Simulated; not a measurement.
# Ti2Pd3: one candidate structure, part 2 of 3

Aim: relax Ti2Pd3 from this start, structure reported for this formula (Cmcm, No. 63), and see where it ends.

DFT PBE, scalar-relativistic, plane waves, PAW. Earlier steps stand in the parts before.

### 3 Rough relaxation on the coarse mesh

input.yaml

```yaml
crystal:
  lattice:
    - [7.165, -2.32, 0.0]
    - [7.165, 2.32, 0.0]
    - [0.0, 0.0, 4.61]
  atoms:
    - { symbol: Ti, position: [0.9, 0.3, 0.75] }
    - { symbol: Ti, position: [0.1, 0.7, 0.25] }
    - { symbol: Ti, position: [0.3, 0.9, 0.25] }
    - { symbol: Ti, position: [0.7, 0.1, 0.75] }
    - { symbol: Pd, position: [0.28, 0.72, 0.75] }
    - { symbol: Pd, position: [0.72, 0.28, 0.25] }
    - { symbol: Pd, position: [0.48, 0.92, 0.75] }
    - { symbol: Pd, position: [0.52, 0.08, 0.25] }
    - { symbol: Pd, position: [0.92, 0.48, 0.25] }
    - { symbol: Pd, position: [0.08, 0.52, 0.75] }
basis:
  ecutwfc: 420
kpoints:
  mp_grid: { grid: [4, 4, 4] }
hamiltonian:
  xc: pbe
scf:
  occupations: { method: gaussian, width: 0.1 }
  lower_state_search: "off"
output:
  forces: true
  stress: true
  eigenvalues: true
relax:
  adjacent_minimum: "off"
  f_tol: 0.04
  max_steps: 70
  cell: { stress_tol: 0.4 }
```

On the command line:

```sh
$ dft run input.yaml --threads 1 --pin off --max-ram 2560MiB --backend cpu --events-out ev --progress --plain --runs-dir out
```

Standard output:

```text
Warning: RAYON_NUM_THREADS=1 ignored (pool sized by the plan → 1); use --threads N
Engine: dft, aarch64-unknown-linux-gnu
Pseudopotentials: kind: paw
Pseudopotential: Ti, paw, valence charge 12, recommended cutoff 420 eV (normal), Ti.paw
Pseudopotential: Pd, paw, valence charge 18, recommended cutoff 420 eV (normal), Pd.paw
Functional definition: PBE
  parameter kappa = 0.804
  parameter beta = 0.06672455060314922
  exchange = pbe_x(kappa = kappa, mu = beta*pi^2/3)
  correlation = pbe_c(beta = beta)
Crystal: 10 atoms, lattice volume = 153.262 Å³
Basis set: ecut = 420 eV, 2999 PW (Γ), exchange–correlation on 108×108×64 points (8 copies of the dense FFT grid, shifted against one another)
Bands: 94, of which v1, the nominal top of the filled ones, is band 78 counted from 1 (77 counted from 0)
Symmetry: 8 space group operations
Space group: Cmcm (ITA 63), of the structure as read, at distance tolerance 5.4e-5 Å
k-points: 21 of 64
Non-local potential: Ti, projectors of the file, l = 0: 3, l = 1: 2, l = 2: 3, l = 3: 1
Non-local potential: Pd, projectors of the file, l = 0: 2, l = 1: 2, l = 2: 2, l = 3: 1
PAW form: soft (Blöchl's): semilocal exchange-correlation on the pseudo side does not see the compensation charge
PAW one-centre angular grid: Ti, 590 points (default); XC on 64 Gauss nodes
PAW one-centre angular grid: Pd, 590 points (default); XC on 64 Gauss nodes
Initial density: superposition of atomic densities (neutral atoms: chi_scale 0, normalization atom), corrected by the library's trained network
Initial wavefunctions: pseudopotential atomic-orbital guess
Functional: x = pbe(κ = 0.804, μ = 0.2195149727645171), c = pbe(β = 0.06672455060314922)
SCF iter   1: F=—  HF=-51840.954082 eV  |F-HF|=—  |Δ(HF+E_count)|=         —  Δρ=5.68e-3  dr2=2.14e-2  ethr=1.77e-3  ⟨swp⟩=4.1  Hψ=6292  notcnv=0
preconditioner: auto → Kerker (q_TF=auto, 2.736 Å⁻¹)  [metal: Δε(μ)=0.015 eV  Ē_g=4.475 eV  σ=0.100 eV  W_gap=0.08  n_scr=48 (ndim 8)  ℏωp=26.1 eV  f_vac=0.000  D(μ)=11.95/eV (n_scr^D=134)]
SCF iter   2: F=—  HF=-51840.955681 eV  |F-HF|=—  |Δ(HF+E_count)|=   1.60e-3  Δρ=3.17e-3  dr2=6.95e-3  ethr=1.37e-5  ⟨swp⟩=1.5  Hψ=2346  notcnv=0
SCF iter   3: F=—  HF=-51840.956428 eV  |F-HF|=—  |Δ(HF+E_count)|=   7.47e-4  Δρ=5.64e-4  dr2=4.64e-4  ethr=4.46e-6  ⟨swp⟩=2.1  Hψ=2396  notcnv=0
SCF iter   4: F=—  HF=-51840.956414 eV  |F-HF|=—  |Δ(HF+E_count)|=   1.45e-5  Δρ=1.68e-4  dr2=5.79e-5  ethr=2.97e-7  ⟨swp⟩=2.0  Hψ=2635  notcnv=0
SCF iter   5: F=—  HF=-51840.956560 eV  |F-HF|=—  |Δ(HF+E_count)|=   1.47e-4  Δρ=4.29e-5  dr2=3.65e-6  ethr=3.71e-8  ⟨swp⟩=2.0  Hψ=2596  notcnv=0
SCF iter   6: F=—  HF=-51840.956560 eV  |F-HF|=—  |Δ(HF+E_count)|=   2.66e-7  Δρ=1.34e-5  dr2=2.04e-7  ethr=2.34e-9  ⟨swp⟩=2.0  Hψ=2739  notcnv=0
SCF iter   7: F=-51840.956560 eV  HF=-51840.956560 eV  |F-HF|=3.49e-8  |Δ(HF+E_count)|=   1.91e-9  Δρ=4.54e-6  dr2=4.73e-8  ethr=6.41e-11  ⟨swp⟩=6.2  Hψ=6220  notcnv=0
SCF 1 converged in 7 iterations: F = -51840.956560 eV  dr2 = 4.73e-8
relax step   1: F+E_penalty+E_count = -51840.95656006 eV  Δ(F+E_penalty+E_count) = +0.000e0 eV  max|allowed force component| = 1.259e0 eV/Å  Δτ_max = 0.0000 Å  P = +4.294 GPa  Ω = 153.262 Å³  (7 SCF iters, dr2 threshold 1.00e-7 eV, accepted)
Crystal: 10 atoms, lattice volume = 158.631 Å³
Basis set: ecut = 420 eV, 3095 PW (Γ), exchange–correlation on 108×108×64 points (8 copies of the dense FFT grid, shifted against one another)
Initial density: handed on by an earlier stage of this run
Initial wavefunctions: those handed on with the density
SCF iter   1: F=—  HF=-51842.477428 eV  |F-HF|=—  |Δ(HF+E_count)|=         —  Δρ=3.07e-2  dr2=5.64e0  ethr=3.10e-3  ⟨swp⟩=5.0  Hψ=6910  notcnv=0
preconditioner: auto → Kerker (q_TF=auto, 2.721 Å⁻¹)  [metal: Δε(μ)=0.072 eV  Ē_g=4.658 eV  σ=0.100 eV  W_gap=0.36  n_scr=48 (ndim 8)  ℏωp=25.7 eV  f_vac=0.000  D(μ)=5.17/eV (n_scr^D=38)]
SCF iter   2: F=—  HF=-51842.063970 eV  |F-HF|=—  |Δ(HF+E_count)|=   4.13e-1  Δρ=1.73e-2  dr2=2.46e0  ethr=3.10e-3  ⟨swp⟩=2.0  Hψ=2395  notcnv=0  defer=137
SCF iter   3: F=—  HF=-51841.750581 eV  |F-HF|=—  |Δ(HF+E_count)|=   3.13e-1  Δρ=3.93e-3  dr2=7.78e-2  ethr=1.58e-3  ⟨swp⟩=2.1  Hψ=2539  notcnv=0  defer=145
SCF iter   4: F=—  HF=-51841.738431 eV  |F-HF|=—  |Δ(HF+E_count)|=   1.22e-2  Δρ=1.51e-3  dr2=1.16e-2  ethr=4.99e-5  ⟨swp⟩=2.1  Hψ=2825  notcnv=0  defer=142
SCF iter   5: F=—  HF=-51841.737097 eV  |F-HF|=—  |Δ(HF+E_count)|=   1.33e-3  Δρ=5.09e-4  dr2=6.90e-4  ethr=7.44e-6  ⟨swp⟩=2.0  Hψ=2349  notcnv=0  defer=142
SCF iter   6: F=—  HF=-51841.737211 eV  |F-HF|=—  |Δ(HF+E_count)|=   1.13e-4  Δρ=1.56e-4  dr2=4.84e-5  ethr=4.42e-7  ⟨swp⟩=2.0  Hψ=2594  notcnv=0  defer=142
SCF iter   7: F=—  HF=-51841.737205 eV  |F-HF|=—  |Δ(HF+E_count)|=   5.57e-6  Δρ=4.30e-5  dr2=3.08e-6  ethr=3.10e-8  ⟨swp⟩=2.0  Hψ=2597  notcnv=0  defer=142
SCF iter   8: F=-51841.737205 eV  HF=-51841.737205 eV  |F-HF|=1.84e-7  |Δ(HF+E_count)|=   3.52e-7  Δρ=1.36e-5  dr2=2.73e-7  ethr=6.41e-10  ⟨swp⟩=8.9  Hψ=7073  notcnv=0
SCF 2 converged in 8 iterations: F = -51841.737205 eV  dr2 = 2.73e-7
relax step   2: F+E_penalty+E_count = -51841.73720483 eV  Δ(F+E_penalty+E_count) = -7.806e-1 eV  max|allowed force component| = 2.629e-1 eV/Å  Δτ_max = 0.1734 Å  P = -1.005 GPa  Ω = 158.631 Å³  energy of the carried Pulay correction = -1.726e-3 eV  (8 SCF iters, dr2 threshold 1.00e-6 eV, accepted)
Crystal: 10 atoms, lattice volume = 157.433 Å³
Basis set: ecut = 420 eV, 3075 PW (Γ), exchange–correlation on 108×108×64 points (8 copies of the dense FFT grid, shifted against one another)
iter 1 solved again at ethr=1.46e-4 eV; its pass at ethr=3.10e-3 eV (dr2=2.27e-1 eV) is discarded
SCF iter   1: F=—  HF=-51841.833913 eV  |F-HF|=—  |Δ(HF+E_count)|=         —  Δρ=7.14e-3  dr2=2.18e-1  ethr=1.46e-4  ⟨swp⟩=1.0  Hψ=7517  notcnv=0
preconditioner: auto → Kerker (q_TF=auto, 2.724 Å⁻¹)  [metal: Δε(μ)=0.007 eV  Ē_g=4.384 eV  σ=0.100 eV  W_gap=0.04  n_scr=48 (ndim 8)  ℏωp=25.8 eV  f_vac=0.000  D(μ)=7.76/eV (n_scr^D=72)]
SCF iter   2: F=—  HF=-51841.816972 eV  |F-HF|=—  |Δ(HF+E_count)|=   1.69e-2  Δρ=3.87e-3  dr2=8.33e-2  ethr=1.40e-4  ⟨swp⟩=1.0  Hψ=1974  notcnv=0
SCF iter   3: F=—  HF=-51841.806590 eV  |F-HF|=—  |Δ(HF+E_count)|=   1.04e-2  Δρ=7.56e-4  dr2=4.96e-3  ethr=5.34e-5  ⟨swp⟩=2.0  Hψ=2169  notcnv=0
SCF iter   4: F=—  HF=-51841.806039 eV  |F-HF|=—  |Δ(HF+E_count)|=   5.51e-4  Δρ=3.50e-4  dr2=4.28e-4  ethr=3.18e-6  ⟨swp⟩=2.0  Hψ=2083  notcnv=0
SCF iter   5: F=—  HF=-51841.806133 eV  |F-HF|=—  |Δ(HF+E_count)|=   9.45e-5  Δρ=1.19e-4  dr2=4.02e-5  ethr=2.75e-7  ⟨swp⟩=2.0  Hψ=2751  notcnv=0
SCF iter   6: F=—  HF=-51841.806129 eV  |F-HF|=—  |Δ(HF+E_count)|=   4.72e-6  Δρ=3.51e-5  dr2=1.93e-6  ethr=2.58e-8  ⟨swp⟩=2.0  Hψ=2700  notcnv=0
SCF iter   7: F=-51841.806128 eV  HF=-51841.806128 eV  |F-HF|=1.84e-8  |Δ(HF+E_count)|=   4.22e-7  Δρ=1.04e-5  dr2=1.50e-7  ethr=6.41e-10  ⟨swp⟩=5.1  Hψ=6631  notcnv=0
SCF 3 converged in 7 iterations: F = -51841.806128 eV  dr2 = 1.50e-7
relax step   3: F+E_penalty+E_count = -51841.80612807 eV  Δ(F+E_penalty+E_count) = -6.892e-2 eV  max|allowed force component| = 1.359e-1 eV/Å  Δτ_max = 0.0275 Å  P = -0.166 GPa  Ω = 157.433 Å³  energy of the carried Pulay correction = -1.346e-3 eV  (7 SCF iters, dr2 threshold 1.00e-6 eV, accepted)
[... 12 lines left out ...]
relax step   4: F+E_penalty+E_count = -51841.81756251 eV  Δ(F+E_penalty+E_count) = -1.143e-2 eV  max|allowed force component| = 1.248e-1 eV/Å  Δτ_max = 0.0581 Å  P = +0.179 GPa  Ω = 157.276 Å³  energy of the carried Pulay correction = -1.296e-3 eV  (7 SCF iters, dr2 threshold 1.00e-6 eV, accepted)
[... 11 lines left out ...]
relax step   5: F+E_penalty+E_count = -51841.82224869 eV  Δ(F+E_penalty+E_count) = -4.686e-3 eV  max|allowed force component| = 5.112e-2 eV/Å  Δτ_max = 0.0456 Å  P = -0.102 GPa  Ω = 157.568 Å³  energy of the carried Pulay correction = -1.389e-3 eV  (6 SCF iters, dr2 threshold 9.74e-7 eV, accepted)
[... 10 lines left out ...]
relax step   6: F+E_penalty+E_count = -51841.82385406 eV  Δ(F+E_penalty+E_count) = -1.605e-3 eV  max|allowed force component| = 4.146e-3 eV/Å  Δτ_max = 0.0142 Å  P = +0.047 GPa  Ω = 157.410 Å³  energy of the carried Pulay correction = -1.339e-3 eV  (6 SCF iters, dr2 threshold 4.09e-7 eV, accepted)
Initial wavefunctions: pseudopotential atomic-orbital guess (no wavefunctions were taken with the density)
iter 1 solved again at ethr=4.85e-8 eV; its pass at ethr=3.10e-3 eV (dr2=7.56e-5 eV) is discarded
SCF iter   1: F=—  HF=-51841.824730 eV  |F-HF|=—  |Δ(HF+E_count)|=         —  Δρ=2.71e-4  dr2=3.12e-6  ethr=4.85e-8  ⟨swp⟩=3.0  Hψ=10752  notcnv=0
preconditioner: auto → Kerker (q_TF=auto, 2.724 Å⁻¹)  [metal: Δε(μ)=0.037 eV  Ē_g=4.438 eV  σ=0.100 eV  W_gap=0.20  n_scr=48 (ndim 8)  ℏωp=25.8 eV  f_vac=0.000  D(μ)=7.06/eV (n_scr^D=52)]
SCF iter   2: F=—  HF=-51841.825024 eV  |F-HF|=—  |Δ(HF+E_count)|=   2.94e-4  Δρ=1.38e-4  dr2=9.17e-7  ethr=2.00e-9  ⟨swp⟩=1.0  Hψ=1974  notcnv=0
SCF iter   3: F=—  HF=-51841.825109 eV  |F-HF|=—  |Δ(HF+E_count)|=   8.45e-5  Δρ=5.56e-6  dr2=1.57e-8  ethr=5.88e-10  ⟨swp⟩=2.3  Hψ=2724  notcnv=0
iter 4 did not close the SCF: its close was put off for the readings that it lacked (scf_convergence_deferred on its scf_iter line)
SCF iter   4: F=-51841.825109 eV  HF=-51841.825109 eV  |F-HF|=2.08e-9  |Δ(HF+E_count)|=   8.41e-8  Δρ=1.07e-6  dr2=3.48e-9  ethr=1.01e-11  ⟨swp⟩=2.0  Hψ=3158  notcnv=0
iter 5 did not close the SCF: its close was put off for the readings that it lacked (scf_convergence_deferred on its scf_iter line)
SCF iter   5: F=-51841.825109 eV  HF=-51841.825109 eV  |F-HF|=3.57e-10  |Δ(HF+E_count)|=  1.31e-10  Δρ=2.72e-7  dr2=4.19e-10  ethr=2.23e-12  ⟨swp⟩=2.4  Hψ=2512  notcnv=0
SCF iter   6: F=-51841.825109 eV  HF=-51841.825109 eV  |F-HF|=2.18e-11  |Δ(HF+E_count)|=  5.09e-11  Δρ=1.08e-7  dr2=3.13e-11  ethr=1.00e-12  ⟨swp⟩=1.9  Hψ=4579  notcnv=0
SCF 7 converged in 6 iterations: F = -51841.825109 eV  dr2 = 3.13e-11
relax step   7: F+E_penalty+E_count = -51841.82510862 eV  Δ(F+E_penalty+E_count) = -1.255e-3 eV  max|allowed force component| = 4.109e-3 eV/Å  Δτ_max = 0.0000 Å  P = +0.037 GPa  Ω = 157.410 Å³  stress off target by 5.07e-2 GPa  SCF on the basis re-selected at this cell (its energy is not comparable with the rows above)  (6 SCF iters)
basis re-selected at this cell: Δ(F+E_penalty+E_count) = -1.255e-3 eV, ΔP = -0.010 GPa vs the last step (what re-selecting the basis moved, of the pressure what is left beyond the Pulay correction that the steps carried, after the strain that the cell walked since its last selection, with what the two solves' SCF thresholds leave and, on support functions, any second-order correction that the steps lacked; it is no measure of the basis error at this ecutwfc). This SCF's stress stands 5.07e-2 GPa from its target on what of the cell is left free (relax.cell.stress_tol is 4.00e-1 GPa) and its largest allowed force component is 4.11e-3 eV/Å (relax.f_tol is 4.00e-2 eV/Å): within both
SCF converged after 6 iterations
Free energy (F): -51841.825109 eV
Harris-Foulkes:  -51841.825109 eV  (|F-HF|=2.18e-11)
Internal energy: -51841.789809 eV  (E = F + TS)
E sigma→0 (E₀):  -51841.807459 eV
Entropy (-TS):   -0.035299 eV (-3.530 meV/atom)
Fermi energy:    17.568213 eV
--- Per-component energies (eV) ---
  E_band       = -1615.804736
  E_kinetic    = 4169.863724
  E_local      = -14885.522220  (includes V_loc(G=0)·N_el)
  E_nonlocal   = 1319.773278
  E_hartree    = 6098.339254
  E_xc         = -1407.399628
  E_vxc        = -1764.783641  (∫ρ·V_xc dr)
  E_paw        = -26685.054773  (= ΣΔE_a)
  E_vpaw       = -2651.815607  (= ΣTr[D̂ρ^β])
  E_aug_tail   = 0.001684  (compensation charges beyond the density's cutoff)
  E_ewald      = -20451.791130
  E_smearing   = -0.035299  (= −TS)
  E_closure    = 0.000000  (closes the sum)
  Σ components = -51841.825109   (vs F -51841.825109, Δ=0.00e0)
--- Forces (eV/Å), atoms counted from 1 ---
  atom   1  Ti    -0.00233159     0.00410932     0.00000000
  atom   2  Ti     0.00233159    -0.00410932     0.00000000
  atom   3  Ti    -0.00233159    -0.00410932     0.00000000
  atom   4  Ti     0.00233159     0.00410932     0.00000000
  atom   5  Pd     0.00000000     0.00227798     0.00000000
  atom   6  Pd     0.00000000    -0.00227798     0.00000000
  atom   7  Pd     0.00144434    -0.00114515     0.00000000
  atom   8  Pd    -0.00144434     0.00114515     0.00000000
  atom   9  Pd     0.00144434     0.00114515     0.00000000
  atom  10  Pd    -0.00144434    -0.00114515     0.00000000
  max |Σ_I F_I| component: 2.17e-19 eV/Å
--- Stress (GPa, compression-positive) ---
        0.042965       0.000000       0.000000
        0.000000       0.050708       0.000000
        0.000000       0.000000       0.016908
  P = ⅓ Tr σ = 0.0369 GPa (0.369 kbar)
--- Band table (eV; the first three rows and the last of 21) ---
  k-point 0: bands = ["-67.4189", "-67.4135", "-67.3088", "-67.2940", "-67.2924", "-67.2855", "-39.9639", "-39.9562", "-39.9455", "-39.9362", "-33.1713", "-33.1705", "-33.1387", "-33.1303", "-33.1024", "-33.0973", "-33.0905", "-33.0865", "-33.0583", "-33.0545", "-33.0467", "-33.0104", "-32.9881", "-32.9850", "-32.9747", "-32.9648", "-32.9599", "-32.9576", "-16.2580", "-16.2471", "-16.2436", "-16.2413", "-16.2187", "-16.2085", "-16.1546", "-16.1507", "-16.1504", "-16.1429", "-16.1242", "-16.1041", "10.2998", "12.3302", "12.4922", "12.6981", "12.7807", "12.8128", "12.8801", "12.9791", "13.1039", "13.1484", "13.3397", "13.3849", "13.5800", "13.6201", "13.8417", "13.9189", "14.0047", "14.1537", "14.3192", "14.3422", "14.6447", "14.8178", "14.8455", "14.8989", "14.9137", "14.9400", "15.0706", "15.2158", "15.4429", "15.5277", "15.7346", "15.8083", "16.2383", "16.2503", "16.2702", "16.4574", "16.5678", "16.7691", "17.6828", "17.7740", "18.0407", "18.2097", "18.3026", "18.4443", "18.5041", "18.7820", "18.8356", "19.1148", "19.2080", "19.4574", "19.5078", "19.5627", "19.6289", "20.0060"]
  k-point 1: bands = ["-67.4181", "-67.4143", "-67.3064", "-67.2948", "-67.2928", "-67.2867", "-39.9616", "-39.9535", "-39.9486", "-39.9394", "-33.1721", "-33.1718", "-33.1362", "-33.1310", "-33.0973", "-33.0917", "-33.0915", "-33.0870", "-33.0618", "-33.0584", "-33.0444", "-33.0090", "-33.0075", "-32.9816", "-32.9651", "-32.9624", "-32.9619", "-32.9544", "-16.2489", "-16.2412", "-16.2340", "-16.2323", "-16.2128", "-16.2100", "-16.1639", "-16.1623", "-16.1596", "-16.1547", "-16.1205", "-16.1071", "10.8110", "12.3604", "12.6287", "12.7641", "12.9185", "13.0004", "13.0359", "13.0563", "13.1471", "13.1549", "13.2087", "13.2110", "13.4872", "13.8047", "13.8179", "13.9297", "14.0417", "14.1744", "14.2269", "14.2308", "14.3984", "14.4206", "14.7347", "14.7710", "14.7972", "15.1214", "15.1368", "15.1808", "15.2624", "15.2737", "15.5773", "15.6097", "15.7175", "16.2560", "16.3682", "16.4423", "16.9886", "17.3839", "17.4079", "17.8609", "17.9836", "18.1012", "18.2952", "18.6023", "18.6388", "18.7279", "18.8403", "18.9879", "19.0732", "19.2177", "19.3318", "19.4878", "19.5127", "19.9295"]
  k-point 2: bands = ["-67.4162", "-67.4162", "-67.3006", "-67.3006", "-67.2897", "-67.2897", "-39.9556", "-39.9556", "-39.9467", "-39.9467", "-33.1730", "-33.1730", "-33.1329", "-33.1329", "-33.0943", "-33.0943", "-33.0778", "-33.0778", "-33.0735", "-33.0735", "-33.0269", "-33.0269", "-32.9962", "-32.9962", "-32.9650", "-32.9650", "-32.9517", "-32.9517", "-16.2346", "-16.2346", "-16.2202", "-16.2202", "-16.2095", "-16.2095", "-16.1757", "-16.1757", "-16.1717", "-16.1717", "-16.1137", "-16.1137", "11.9410", "11.9410", "12.7362", "12.7362", "13.0487", "13.0487", "13.1717", "13.1717", "13.3937", "13.3937", "13.4307", "13.4307", "13.6052", "13.6052", "13.6505", "13.6505", "14.0520", "14.0520", "14.0802", "14.0802", "14.1214", "14.1214", "14.5392", "14.5392", "14.6507", "14.6507", "14.7679", "14.7679", "15.2496", "15.2496", "15.4125", "15.4125", "16.1912", "16.1912", "16.4003", "16.4003", "17.5940", "17.5940", "17.9895", "17.9895", "18.0967", "18.0967", "18.5406", "18.5406", "18.6545", "18.6545", "18.9518", "18.9518", "18.9993", "18.9993", "19.4376", "19.4376", "19.8126", "19.8126"]
  k-point 20: bands = ["-67.4162", "-67.4162", "-67.3008", "-67.3008", "-67.2895", "-67.2895", "-39.9560", "-39.9560", "-39.9462", "-39.9462", "-33.1789", "-33.1789", "-33.1331", "-33.1331", "-33.0946", "-33.0946", "-33.0811", "-33.0811", "-33.0565", "-33.0565", "-33.0334", "-33.0334", "-32.9843", "-32.9843", "-32.9662", "-32.9662", "-32.9631", "-32.9631", "-16.2347", "-16.2347", "-16.2205", "-16.2205", "-16.2065", "-16.2065", "-16.1765", "-16.1765", "-16.1727", "-16.1727", "-16.1145", "-16.1145", "12.5884", "12.5884", "12.5910", "12.5910", "12.8936", "12.8936", "12.9253", "12.9253", "13.2029", "13.2029", "13.4282", "13.4282", "13.4775", "13.4775", "13.5721", "13.5721", "13.8527", "13.8527", "14.1225", "14.1225", "14.3276", "14.3276", "14.4714", "14.4714", "14.5231", "14.5231", "14.8304", "14.8304", "15.4934", "15.4934", "15.5306", "15.5306", "15.7088", "15.7088", "17.2752", "17.2752", "17.3532", "17.3532", "17.6170", "17.6170", "18.3246", "18.3246", "18.4529", "18.4529", "18.6736", "18.6736", "18.9591", "18.9591", "19.1793", "19.1793", "19.3051", "19.3051", "19.4454", "19.4454"]
--- Relaxed structure (6 steps of the walk, 6 accepted, 1 SCFs on fresh bases) ---
  F+E_penalty+E_count = -51841.82510862 eV   max|allowed force component| = 4.109e-3 eV/Å   (the final SCF, on the basis selected at the relaxed cell)
  cell:  # Å, volume = 157.4102 Å³
    - [7.1855313753494325, -2.3661562806675254, 0.0]
    - [7.1855313753494325, 2.3661562806675254, 0.0]
    - [0.0, 0.0, 4.629142393280236]
  atoms:
    - { symbol: Ti, position: [0.8789936929356674, 0.33661853526493063, 0.75] }
    - { symbol: Ti, position: [0.12100630706433263, 0.6633814647350693, 0.25] }
    - { symbol: Ti, position: [0.33661853526493063, 0.8789936929356674, 0.25] }
    - { symbol: Ti, position: [0.6633814647350693, 0.12100630706433263, 0.75] }
    - { symbol: Pd, position: [0.29621895194534825, 0.703781048054652, 0.75] }
    - { symbol: Pd, position: [0.703781048054652, 0.29621895194534825, 0.25] }
    - { symbol: Pd, position: [0.4783691684980287, 0.9109155069204999, 0.75] }
    - { symbol: Pd, position: [0.5216308315019715, 0.08908449307950025, 0.25] }
    - { symbol: Pd, position: [0.9109155069205, 0.4783691684980288, 0.25] }
    - { symbol: Pd, position: [0.08908449307950025, 0.5216308315019715, 0.75] }
```

Run time: 2.3 min. Hardware: 1 thread of Arm Neoverse V2, shared host; peak memory 0.57 GiB.

The steps of the relaxation:

```csv
step,E - E(step 1) (eV/cell),largest force component (eV/Å),pressure (GPa),volume (Å³)
1,0.0000,1.2594,4.29,153.26
2,-0.7806,0.2629,-1.01,158.63
3,-0.8496,0.1359,-0.17,157.43
4,-0.8610,0.1248,0.18,157.28
5,-0.8657,0.0511,-0.10,157.57
6,-0.8673,0.0041,0.05,157.41
7,-0.8685,0.0041,0.04,157.41
```

Step 1 is the start. Step 7 repeats the geometry before it on a plane-wave basis chosen anew for that cell, so its energy need not be comparable with the rows above.

Lengths and angles in the start's conventional setting:

|  | before | after | change |
| --- | --- | --- | --- |
| a (Å) | 14.330 | 14.371 | +0.3 % |
| b (Å) | 4.640 | 4.732 | +2.0 % |
| c (Å) | 4.610 | 4.629 | +0.4 % |
| volume (Å³/atom) | 15.33 | 15.74 | +2.7 % |
| shortest distance (Å) | 2.648 | 2.623 | -1.0 % |
| space group (0.01 Å) | Cmcm | Cmcm | same |

Forces and stress were held to the start's 8 operations: a distortion of lower symmetry was not tested.

(Part 2 of 3 ends here.)
